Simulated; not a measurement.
**InSe: properties at the relaxed cell**

The task, for InSe: see how the gap depends on the functional.

Program: an electronic-structure code. Level of theory: DFT PBEsol, scalar-relativistic, plane waves, PAW. These are calculated values, not measurements.

### Step 1. The structure to begin with

It takes space group P-6m2 (No. 187, hexagonal). The conventional cell has a = 4.008 Å, b = 4.008 Å, c = 16.866 Å, α = 90.00°, β = 90.00°, γ = 120.00°. In (site symmetry 3m) has 3 Se at 2.64 Å and 1 In at 2.78 Å as nearest neighbours. Se (site symmetry 3m) has 3 In at 2.64 Å as nearest neighbours.

As a file:

```
In Se
1.0
     4.00836    0.00000    0.00000
    -2.00418    3.47134    0.00000
     0.00000    0.00000   16.86629
In Se
4 4
Cartesian
  0.0000 0.0000 9.8215
  0.0000 0.0000 7.0448
  0.0000 2.3142 15.4781
  0.0000 2.3142 1.3882
  2.0042 1.1571 14.2005
  2.0042 1.1571 2.6658
  0.0000 2.3142 11.0989
  0.0000 2.3142 5.7674
```

It goes back to an entry of the Materials Project, which need not be the stable form.

It is the result of an earlier relaxation at this level (volume 29.34 Å³/atom; gap on the mesh: 0.37 eV).

### Step 2. Level of theory: PBEsol with spin-orbit coupling

Input file input.yaml:

```yaml
crystal:
  lattice:
    - [4.0083553013, 0.0, 0.0]
    - [-2.0041776507, 3.4713375183, 0.0]
    - [0.0, 0.0, 16.8662894687]
  atoms:
    - { symbol: In, position: [0.0, 0.0, 0.5823131418] }
    - { symbol: In, position: [0.0, 0.0, 0.4176868582] }
    - { symbol: In, position: [0.3333333333, 0.6666666667, 0.9176933171] }
    - { symbol: In, position: [0.3333333333, 0.6666666667, 0.0823066829] }
    - { symbol: Se, position: [0.6666666667, 0.3333333333, 0.8419436797] }
    - { symbol: Se, position: [0.6666666667, 0.3333333333, 0.1580563203] }
    - { symbol: Se, position: [0.3333333333, 0.6666666667, 0.6580510013] }
    - { symbol: Se, position: [0.3333333333, 0.6666666667, 0.3419489987] }
basis:
  ecutwfc: 420
kpoints:
  mp_grid: { grid: [12, 12, 2] }
  band_path:
    path:
      - [[0.0, 0.0, 0.0], [0.5, 0.0, 0.0], [0.33333333, 0.33333333, 0.0], [0.0, 0.0, 0.0], [0.0, 0.0, 0.5], [0.5, 0.0, 0.5], [0.33333333, 0.33333333, 0.5], [0.0, 0.0, 0.5]]
      - [[0.5, 0.0, 0.5], [0.5, 0.0, 0.0]]
      - [[0.33333333, 0.33333333, 0.5], [0.33333333, 0.33333333, 0.0]]
    npoints: 10
hamiltonian:
  xc: pbesol
scf:
  occupations: { method: gaussian, width: 0.02 }
output:
  forces: true
  stress: true
  eigenvalues: true
  populations: true
  dos: { projected: true, de: 0.02 }
  bader: false
magnetization:
  noncollinear: true
  spin_orbit: true
```

Started as:

```bash
$ dft run input.yaml --threads 4 --pin off --max-ram 10240MiB --backend cpu --events-out ev --progress --plain --runs-dir out
```

What it wrote:

```text
Warning: RAYON_NUM_THREADS=4 ignored (pool sized by the plan → 4); use --threads N
Engine: dft, x86_64-unknown-linux-gnu
Pseudopotentials: kind: paw_fr
Pseudopotential: In, paw_fr, valence charge 13, recommended cutoff 420 eV (normal), In.paw#standard-fr
Pseudopotential: Se, paw_fr, valence charge 16, recommended cutoff 420 eV (normal), Se.paw#standard-fr
Functional definition: PBEsol
  exchange = pbesol_x
  correlation = pbesol_c
non-collinear run that drives no moment, with spin-orbit: no starting moment large enough to seed its density (crystal.atoms[].spin), no starting occupations that ask for one, no magnetisation constraint and no magnetic field, so the semilocal B_xc is pinned to zero
Crystal: 8 atoms, lattice volume = 234.684 Å³
Basis set: ecut = 420 eV, 4629 PW (Γ), exchange–correlation on 54×54×240 points (8 copies of the dense FFT grid, shifted against one another)
Bands: 140, of which v1, the nominal top of the filled ones, is band 116 counted from 1 (115 counted from 0)
Symmetry: 12 space group operations + 12 with time reversal
Magnetic group: BNS 187.210 (UNI 1440), of the structure as read, at distance tolerance 6.2e-5 Å
k-points: 38 of 288 (time reversal used)
Projection manifold: j_resolved (fully-relativistic pseudo-atomic orbitals)
Non-local potential: In, projectors of the file, l = 0: 2, l = 1: 4, l = 2: 4, l = 3: 4
Non-local potential: Se, projectors of the file, l = 0: 2, l = 1: 4, l = 2: 6, l = 3: 2
PAW form: soft (Blöchl's): semilocal exchange-correlation on the pseudo side does not see the compensation charge
PAW frozen core: In, regenerated for the run's functional, and the local potential with it (the file was generated under x = pbe(κ = 0.804, μ = 0.2195149727645171), c = pbe(β = 0.06672455060314922))
PAW frozen core: Se, regenerated for the run's functional, and the local potential with it (the file was generated under x = pbe(κ = 0.804, μ = 0.2195149727645171), c = pbe(β = 0.06672455060314922))
PAW one-centre angular grid: In, 590 points (default); XC on 64 Gauss nodes
PAW one-centre angular grid: Se, 590 points (default); XC on 96 Gauss nodes
Initial density: superposition of atomic densities (chi_scale 0.1, normalization cell, long waves kept (reshape's long-wave potential 0.71 eV rms))
Initial wavefunctions: pseudopotential atomic-orbital guess
Functional: x = pbesol(κ = 0.804, μ = 0.12345679012345678), c = pbesol(β = 0.046)
SCF iter   1: F=—  HF=-43816.118556 eV  |F-HF|=—  |Δ(HF+E_count)|=         —  Δρ=5.03e-2  dr2=3.19e1  dr2_m=0.00e0 (ungated)  ethr=3.10e-3  |M|=0.00e0 ∫|m|=0.00e0 μB  |m|>n=0.0e0 m-floor=0.0e0 τ_xc=0.0e0  β_m=0.30  ⟨swp⟩=7.2  Hψ=23887  notcnv=0  defer=157
preconditioner: auto → Resta (q_TF=auto, 2.426 Å⁻¹)  ε∞=3.1  [insulator: Δε(μ)=0.154 eV  Ē_g=14.539 eV  σ=0.020 eV  W_gap=1.00  n_scr=66 (ndim 8)  ℏωp=21.1 eV  f_vac=0.031  D(μ)=0.00/eV (n_scr^D=0)  ε∞_Penn≈3.1]
spin=Noncollinear: Resta preconditioning applied to the charge; magnetization (m_x, m_y, m_z) channels mix plain (no charge-response kernel on spin).
SCF iter   2: F=—  HF=-43811.312097 eV  |F-HF|=—  |Δ(HF+E_count)|=    4.81e0  Δρ=2.40e-2  dr2=3.44e0  dr2_m=0.00e0 (ungated)  ethr=3.10e-3  |M|=0.00e0 ∫|m|=0.00e0 μB  |m|>n=0.0e0 m-floor=0.0e0 τ_xc=0.0e0  β_m=0.37  ⟨swp⟩=3.0  Hψ=9567  notcnv=0  defer=630
SCF iter   3: F=—  HF=-43810.592781 eV  |F-HF|=—  |Δ(HF+E_count)|=   7.19e-1  Δρ=1.30e-2  dr2=3.46e-1  dr2_m=0.00e0 (ungated)  ethr=2.96e-3  |M|=0.00e0 ∫|m|=0.00e0 μB  |m|>n=0.0e0 m-floor=0.0e0 τ_xc=0.0e0  β_m=0.60  ⟨swp⟩=2.4  Hψ=6576  notcnv=0  defer=620
SCF iter   4: F=—  HF=-43810.470280 eV  |F-HF|=—  |Δ(HF+E_count)|=   1.23e-1  Δρ=2.41e-3  dr2=4.56e-2  dr2_m=0.00e0 (ungated)  ethr=2.98e-4  |M|=0.00e0 ∫|m|=0.00e0 μB  |m|>n=0.0e0 m-floor=0.0e0 τ_xc=0.0e0  β_m=0.59  ⟨swp⟩=3.5  Hψ=7375  notcnv=0  defer=620
SCF iter   5: F=—  HF=-43810.463103 eV  |F-HF|=—  |Δ(HF+E_count)|=   7.18e-3  Δρ=8.42e-4  dr2=4.15e-3  dr2_m=0.00e0 (ungated)  ethr=3.93e-5  |M|=0.00e0 ∫|m|=0.00e0 μB  |m|>n=0.0e0 m-floor=0.0e0 τ_xc=0.0e0  β_m=0.80  ⟨swp⟩=2.9  Hψ=9069  notcnv=0  defer=620
SCF iter   6: F=—  HF=-43810.464354 eV  |F-HF|=—  |Δ(HF+E_count)|=   1.25e-3  Δρ=3.87e-4  dr2=1.61e-3  dr2_m=0.00e0 (ungated)  ethr=3.58e-6  |M|=0.00e0 ∫|m|=0.00e0 μB  |m|>n=0.0e0 m-floor=0.0e0 τ_xc=0.0e0  β_m=0.79  ⟨swp⟩=2.5  Hψ=8082  notcnv=0  defer=620
SCF iter   7: F=—  HF=-43810.464149 eV  |F-HF|=—  |Δ(HF+E_count)|=   2.05e-4  Δρ=1.36e-4  dr2=1.98e-4  dr2_m=0.00e0 (ungated)  ethr=1.39e-6  |M|=0.00e0 ∫|m|=0.00e0 μB  |m|>n=0.0e0 m-floor=0.0e0 τ_xc=0.0e0  β_m=0.90  ⟨swp⟩=2.0  Hψ=5602  notcnv=0  defer=620
SCF iter   8: F=—  HF=-43810.464138 eV  |F-HF|=—  |Δ(HF+E_count)|=   1.02e-5  Δρ=3.79e-5  dr2=1.16e-5  dr2_m=0.00e0 (ungated)  ethr=1.71e-7  |M|=0.00e0 ∫|m|=0.00e0 μB  |m|>n=0.0e0 m-floor=0.0e0 τ_xc=0.0e0  β_m=0.84  ⟨swp⟩=2.0  Hψ=5616  notcnv=0  defer=620
SCF iter   9: F=—  HF=-43810.464167 eV  |F-HF|=—  |Δ(HF+E_count)|=   2.85e-5  Δρ=1.00e-5  dr2=9.34e-7  dr2_m=0.00e0 (ungated)  ethr=9.99e-9  |M|=0.00e0 ∫|m|=0.00e0 μB  |m|>n=0.0e0 m-floor=0.0e0 τ_xc=0.0e0  β_m=0.83  ⟨swp⟩=2.0  Hψ=9021  notcnv=0  defer=620
SCF iter  10: F=—  HF=-43810.464167 eV  |F-HF|=—  |Δ(HF+E_count)|=   1.63e-7  Δρ=4.47e-6  dr2=1.69e-7  dr2_m=0.00e0 (ungated)  ethr=8.05e-10  |M|=0.00e0 ∫|m|=0.00e0 μB  |m|>n=0.0e0 m-floor=0.0e0 τ_xc=0.0e0  β_m=0.74  ⟨swp⟩=2.0  Hψ=8956  notcnv=0  defer=620
SCF iter  11: F=-43810.464167 eV  HF=-43810.464167 eV  |F-HF|=5.48e-9  |Δ(HF+E_count)|=   3.94e-9  Δρ=1.36e-6  dr2=6.84e-9  dr2_m=0.00e0 (ungated)  ethr=8.62e-11  |M|=0.00e0 ∫|m|=0.00e0 μB  |m|>n=0.0e0 m-floor=0.0e0 τ_xc=0.0e0  ⟨swp⟩=12.1  Hψ=25134  notcnv=0
SCF 1 converged in 11 iterations: F = -43810.464167 eV  dr2 = 6.84e-9
NSCF: frozen V_eff on 93 k-points
SCF converged after 11 iterations
Magnetization: |M| = 0.0000 μB,  M = (+0.0000, +0.0000, +0.0000) μB
Absolute magnetization: 0.0000 μB (∫|m|)
  site 0: m = (+0.0000, +0.0000, +0.0000) μB, |m| = 0.0000 μB  (R = 1.09 Å)
  site 1: m = (+0.0000, +0.0000, +0.0000) μB, |m| = 0.0000 μB  (R = 1.09 Å)
  site 2: m = (+0.0000, +0.0000, +0.0000) μB, |m| = 0.0000 μB  (R = 1.09 Å)
  site 3: m = (+0.0000, +0.0000, +0.0000) μB, |m| = 0.0000 μB  (R = 1.09 Å)
  site 4: m = (+0.0000, +0.0000, +0.0000) μB, |m| = 0.0000 μB  (R = 1.09 Å)
  site 5: m = (+0.0000, +0.0000, +0.0000) μB, |m| = 0.0000 μB  (R = 1.09 Å)
  site 6: m = (+0.0000, +0.0000, +0.0000) μB, |m| = 0.0000 μB  (R = 1.09 Å)
  site 7: m = (+0.0000, +0.0000, +0.0000) μB, |m| = 0.0000 μB  (R = 1.09 Å)
Free energy (F): -43810.464167 eV
Harris-Foulkes:  -43810.464167 eV  (|F-HF|=5.48e-9)
Internal energy: -43810.464167 eV  (E = F + TS)
E sigma→0 (E₀):  -43810.464167 eV
Fermi energy:    7.281687 eV
--- Per-component energies (eV) ---
  E_band       = -1846.235506
  E_kinetic    = 1446.747416
  E_local      = -15854.151372  (includes V_loc(G=0)·N_el)
  E_nonlocal   = -895.692748
  E_hartree    = 7294.642028
  E_xc         = -1266.163068
  E_vxc        = -790.214770  (∫ρ·V_xc dr)
  E_paw        = -23818.153914  (= ΣΔE_a)
  E_vpaw       = -342.209630  (= ΣTr[D̂ρ^β])
  E_aug_tail   = -0.002315  (compensation charges beyond the density's cutoff)
  E_ewald      = -10722.695120
  E_core_change = 5.004928  (= ΣΔE_core)
  E_smearing   = -0.000000  (= −TS)
  E_closure    = -0.000000  (closes the sum)
  Σ components = -43810.464167   (vs F -43810.464167, Δ=0.00e0)
--- Forces (eV/Å), atoms counted from 1 ---
  atom   1  In     0.00000000     0.00000000    -0.00556575
  atom   2  In     0.00000000     0.00000000     0.00556575
  atom   3  In     0.00000000     0.00000000     0.00564177
  atom   4  In     0.00000000     0.00000000    -0.00564177
  atom   5  Se    -0.00000000    -0.00000000     0.00519493
  atom   6  Se    -0.00000000    -0.00000000    -0.00519493
  atom   7  Se    -0.00000000    -0.00000000    -0.00516458
  atom   8  Se    -0.00000000    -0.00000000     0.00516458
  max |Σ_I F_I| component: 3.47e-17 eV/Å
--- Stress (GPa, compression-positive) ---
       -0.033370      -0.000000       0.000000
       -0.000000      -0.033370       0.000000
        0.000000       0.000000      -0.052735
  P = ⅓ Tr σ = -0.0398 GPa (-0.398 kbar)
--- Band table (eV; the first three rows and the last of 38) ---
  k-point 0: bands = ["-40.9403", "-40.9403", "-40.9402", "-40.9402", "-40.9378", "-40.9378", "-40.9378", "-40.9378", "-40.9141", "-40.9141", "-40.9141", "-40.9141", "-40.9113", "-40.9113", "-40.9113", "-40.9113", "-40.0515", "-40.0515", "-40.0515", "-40.0515", "-40.0491", "-40.0491", "-40.0491", "-40.0491", "-40.0293", "-40.0293", "-40.0293", "-40.0293", "-40.0265", "-40.0265", "-40.0265", "-40.0265", "-40.0174", "-40.0174", "-40.0174", "-40.0174", "-40.0146", "-40.0146", "-40.0146", "-40.0146", "-7.9456", "-7.9456", "-7.9398", "-7.9398", "-7.8825", "-7.8825", "-7.8766", "-7.8766", "-7.8666", "-7.8666", "-7.8607", "-7.8607", "-7.8403", "-7.8403", "-7.8345", "-7.8345", "-7.0994", "-7.0994", "-7.0936", "-7.0936", "-7.0712", "-7.0712", "-7.0652", "-7.0652", "-7.0576", "-7.0576", "-7.0517", "-7.0517", "-6.9949", "-6.9949", "-6.9890", "-6.9890", "-6.9443", "-6.9443", "-6.9270", "-6.9270", "-6.8752", "-6.8752", "-6.8693", "-6.8693", "-6.4359", "-6.4359", "-6.2651", "-6.2651", "-6.1943", "-6.1943", "-6.0229", "-6.0229", "0.7184", "0.7184", "1.0495", "1.0495", "2.7746", "2.7746", "3.6513", "3.6513", "5.4271", "5.4271", "5.5879", "5.5879", "5.7401", "5.7401", "5.7842", "5.7842", "5.7914", "5.7914", "5.8796", "5.8796", "5.9530", "5.9530", "6.0393", "6.0393", "6.1195", "6.1195", "7.1093", "7.1093", "7.4541", "7.4541", "8.7279", "8.7279", "9.0859", "9.0859", "9.1582", "9.1582", "11.1150", "11.1150", "11.1958", "11.1958", "11.4889", "11.4889", "11.5707", "11.5707", "12.3401", "12.3401", "12.3902", "12.3902", "12.5050", "12.5050", "12.7131", "12.7131"]
[... 3 lines left out ...]
--- Löwdin populations: 8 sites ---
  site symbol       q [e]
     0     In     12.7847
     1     In     12.7847
     2     In     12.7855
     3     In     12.7855
     4     Se     16.1640
     5     Se     16.1640
     6     Se     16.1594
     7     Se     16.1594
  spilling = 0.001835 (of n_electrons = 116.000000)
```

Run time: 2.6 min. Hardware: 4 threads of Intel Xeon 6975P-C (Granite Rapids), shared host; peak memory 4.7 GiB.

Per atom:

| atom | Löwdin electrons |
| --- | --- |
| In1 | 12.78 |
| In2 | 12.78 |
| In3 | 12.79 |
| In4 | 12.79 |
| Se5 | 16.16 |
| Se6 | 16.16 |
| Se7 | 16.16 |
| Se8 | 16.16 |

The Löwdin counts miss 0.21 of the 116 electrons, which the atomic orbitals do not span, so they are no charges.

From bands.tsv, the levels nearest the gap at the path's corners, in eV from the valence-band top:

| point | band 113 | band 114 | band 115 | band 116 | band 117 | band 118 | band 119 | band 120 |
| --- | --- | --- | --- | --- | --- | --- | --- | --- |
| Γ | -0.99 | -0.99 | 0.00 | 0.00 | 0.34 | 0.34 | 1.62 | 1.62 |
| M | -1.84 | -1.84 | -1.60 | -1.60 | 1.26 | 1.26 | 1.31 | 1.31 |
| K | -1.95 | -1.86 | -1.81 | -1.73 | 1.69 | 1.70 | 1.71 | 1.71 |
| Γ | -0.99 | -0.99 | 0.00 | 0.00 | 0.34 | 0.34 | 1.62 | 1.62 |
| A | -0.89 | -0.89 | -0.86 | -0.86 | 1.12 | 1.12 | 1.17 | 1.17 |
| L | -1.71 | -1.71 | -1.57 | -1.57 | 1.12 | 1.12 | 1.23 | 1.23 |
| H | -1.95 | -1.85 | -1.65 | -1.59 | 1.55 | 1.59 | 1.77 | 1.78 |
| A | -0.89 | -0.89 | -0.86 | -0.86 | 1.12 | 1.12 | 1.17 | 1.17 |
| L | -1.71 | -1.71 | -1.57 | -1.57 | 1.12 | 1.12 | 1.23 | 1.23 |
| M | -1.84 | -1.84 | -1.60 | -1.60 | 1.26 | 1.26 | 1.31 | 1.31 |
| H | -1.95 | -1.85 | -1.65 | -1.59 | 1.55 | 1.59 | 1.77 | 1.78 |
| K | -1.95 | -1.86 | -1.81 | -1.73 | 1.69 | 1.70 | 1.71 | 1.71 |

Highest filled and lowest empty level along the path:

```
distance (1/Å)  highest filled (eV)  lowest empty (eV)
          0.00                 0.00               0.34
          0.36                -0.37               1.77
          0.72                -1.29               1.25
          1.01                -1.61               1.40
          1.22                -1.68               1.72
          1.43                -1.73               1.69
          1.85                -1.06               2.08
          2.26                -0.11               1.19
          2.51                -0.10               0.44
          2.58                -0.49               0.80
          2.66                -0.86               1.12
          3.02                -0.64               1.88
          3.38                -1.39               1.27
          3.67                -1.56               1.28
          3.88                -1.62               1.68
          4.09                -1.59               1.55
          4.50                -1.04               2.13
          4.92                -0.59               1.58
          5.15                -1.57               1.12
          5.22                -1.58               1.12
          5.30                -1.59               1.23
          5.35                -1.60               1.56
          5.43                -1.68               1.63
          5.50                -1.73               1.69
```

Counts of states by energy window (eV from the valence-band top), total and by projection:

```
from  to  total  In 5s  In 5p  Se 4p
  -6  -5   2.58   0.87   0.35   1.26
  -5  -4   1.45   0.46   0.08   0.76
  -4  -3   4.76   0.20   1.36   3.06
  -3  -2   8.31   0.18   1.66   6.25
  -2  -1   5.81   0.28   1.32   4.06
  -1   0   1.30   0.09   0.26   0.90
   0   1   0.02   0.01   0.00   0.01
   1   2   3.80   0.89   1.25   1.27
   2   3   4.20   1.32   1.21   1.32
   3   4   4.63   0.27   2.75   0.76
   4   5   6.81   0.37   3.99   1.26
```

A further 92 or so states lie below the table's range.

### Step 3. Band edges anywhere in the zone (PBEsol with spin-orbit coupling)

input.yaml: that of step 2 with these lines changed.

```diff
@@ -18,8 +18,3 @@
   mp_grid: { grid: [12, 12, 2] }
-  band_path:
-    path:
-      - [[0.0, 0.0, 0.0], [0.5, 0.0, 0.0], [0.33333333, 0.33333333, 0.0], [0.0, 0.0, 0.0], [0.0, 0.0, 0.5], [0.5, 0.0, 0.5], [0.33333333, 0.33333333, 0.5], [0.0, 0.0, 0.5]]
-      - [[0.5, 0.0, 0.5], [0.5, 0.0, 0.0]]
-      - [[0.33333333, 0.33333333, 0.5], [0.33333333, 0.33333333, 0.0]]
-    npoints: 10
+  band_path: { path: [VBM, CBM], npoints: 2 }
 hamiltonian:
@@ -29,8 +24,5 @@
 output:
-  forces: true
-  stress: true
+  forces: false
+  stress: false
   eigenvalues: true
-  populations: true
-  dos: { projected: true, de: 0.02 }
-  bader: false
 magnetization:
@@ -38 +30,7 @@
   spin_orbit: true
+checkpoint:
+  read: start.run
+  write: ck
+  compress: false
+  write_wavefunctions: false
+  write_every: 100000
```

Started as:

```bash
$ dft run input.yaml --threads 4 --pin off --max-ram 10240MiB --backend cpu --events-out ev --progress --plain --runs-dir out
```

What it wrote, shortened:

```text
Warning: checkpoint.read: basis.xc_grid differs: saved 2, current 1 (points along each axis for each point of the dense box; where the key is left out runs that use forces, runs that use the stress, dielectric runs by a finite field, finite-displacement phonons, runs of [...]
Warning: RAYON_NUM_THREADS=4 ignored (pool sized by the plan → 4); use --threads N
[...]
[... 4 set-up lines as earlier in the session ...]
[...]
non-collinear run that drives no moment, with spin-orbit: no starting moment large enough to seed its density (crystal.atoms[].spin), no starting occupations that ask for one, no magnetisation constraint and no magnetic field, so the semilocal B_xc is pinned to zero
Crystal: 8 atoms, lattice volume = 234.684 Å³
Basis set: ecut = 420 eV, 4629 PW (Γ)
[...]
NSCF: frozen V_eff on 28 k-points
NSCF: frozen V_eff on 28 k-points
NSCF: frozen V_eff on 2 k-points
NSCF: frozen V_eff on 3 k-points
NSCF: frozen V_eff on 3 k-points
NSCF: frozen V_eff on 3 k-points
NSCF: frozen V_eff on 3 k-points
NSCF: frozen V_eff on 3 k-points
NSCF: frozen V_eff on 3 k-points
SCF converged after 3 iterations
Magnetization: |M| = 0.0000 μB,  M = (+0.0000, +0.0000, +0.0000) μB
Absolute magnetization: 0.0000 μB (∫|m|)
  site 0: m = (+0.0000, +0.0000, +0.0000) μB, |m| = 0.0000 μB  (R = 1.09 Å)
  site 1: m = (+0.0000, +0.0000, +0.0000) μB, |m| = 0.0000 μB  (R = 1.09 Å)
  site 2: m = (+0.0000, +0.0000, +0.0000) μB, |m| = 0.0000 μB  (R = 1.09 Å)
  site 3: m = (+0.0000, +0.0000, +0.0000) μB, |m| = 0.0000 μB  (R = 1.09 Å)
  site 4: m = (+0.0000, +0.0000, +0.0000) μB, |m| = 0.0000 μB  (R = 1.09 Å)
  site 5: m = (+0.0000, +0.0000, +0.0000) μB, |m| = 0.0000 μB  (R = 1.09 Å)
  site 6: m = (+0.0000, +0.0000, +0.0000) μB, |m| = 0.0000 μB  (R = 1.09 Å)
  site 7: m = (+0.0000, +0.0000, +0.0000) μB, |m| = 0.0000 μB  (R = 1.09 Å)
Free energy (F): -43810.464197 eV
[...]
E sigma→0 (E₀):  -43810.464197 eV
Fermi energy:    7.281688 eV
[...]
--- Band table (eV; the first three rows and the last of 38) ---
[...]
```

Run time: 2 min. Hardware: 4 threads of Intel Xeon 6975P-C (Granite Rapids), shared host; peak memory 3.6 GiB.

start.run is the saved state of the run that this one goes on from.

(Part 1 of 2 ends here.)
